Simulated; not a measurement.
**Ni²⁺ in [Ar] 3d8: an all-electron calculation**

Aim: the levels, the sizes of the orbitals and the parts of the energy of the nickel ion Ni2+.

Method: scalar-relativistic Kohn-Sham, PBE, spin-polarised, spherical densities, point nucleus; open shells are filled with parallel spins first. Code: a radial shooting solver on a logarithmic mesh, Libxc functionals.

## Step 1: The atom as given

```
element       : nickel (Z = 28)
charge        : +2
electrons     : 26
configuration : [Ar] 3d8
```

Outer shells as boxes (Hund's rule):

Ni²⁺
```
[Ar] core
3d [↑↓][↑↓][↑↓][↑ ][↑ ]
```

## Step 2: Self-consistent calculation

Input:

```text
Z 28
configuration [Ar] 3d8
relativity scalar-relativistic
functional pbe,pbe
spin polarised
nucleus point
c 137.035999084
```

Command:

```
$ python run_ks.py task.json out
```

All runs below come from this command, one after another.

**Question.** What will this run give?

As calculated:

```
                        quantity                      value
                    total energy        -1519.59469 hartree
exchange-correlation share of it                     4.14 %
                            −T/E                     1.0139
          highest occupied level        3d down, -27.228 eV
    most extended occupied level  3d down, <r> = 0.982 bohr
 radius at density 0.001 e/bohr³                  2.97 bohr
    maxima of the radial density                          3
         ionisation energy, NIST            35.19 (exp.) eV
```

**Reading.** The radial density shows 3 maxima for 3 occupied principal shells. Relativity lifts −T/E to 1.014. Minus the highest eigenvalue, 27.228 eV, is 77 % of the tabulated ionisation energy (35.19 eV); the potential of a semilocal functional falls off too fast, so its top eigenvalue is too shallow. Open shells are spherical and high-spin; term and fine-structure splittings are not resolved.

**Sources of the measured values.**

NIST reports: ionisation energy of Ni²⁺ 35.187 ± 0.019 eV.

Run time: the run behind this took 0.16 s of wall time on one thread of Intel Xeon Platinum 8375C. The host was shared with other jobs.
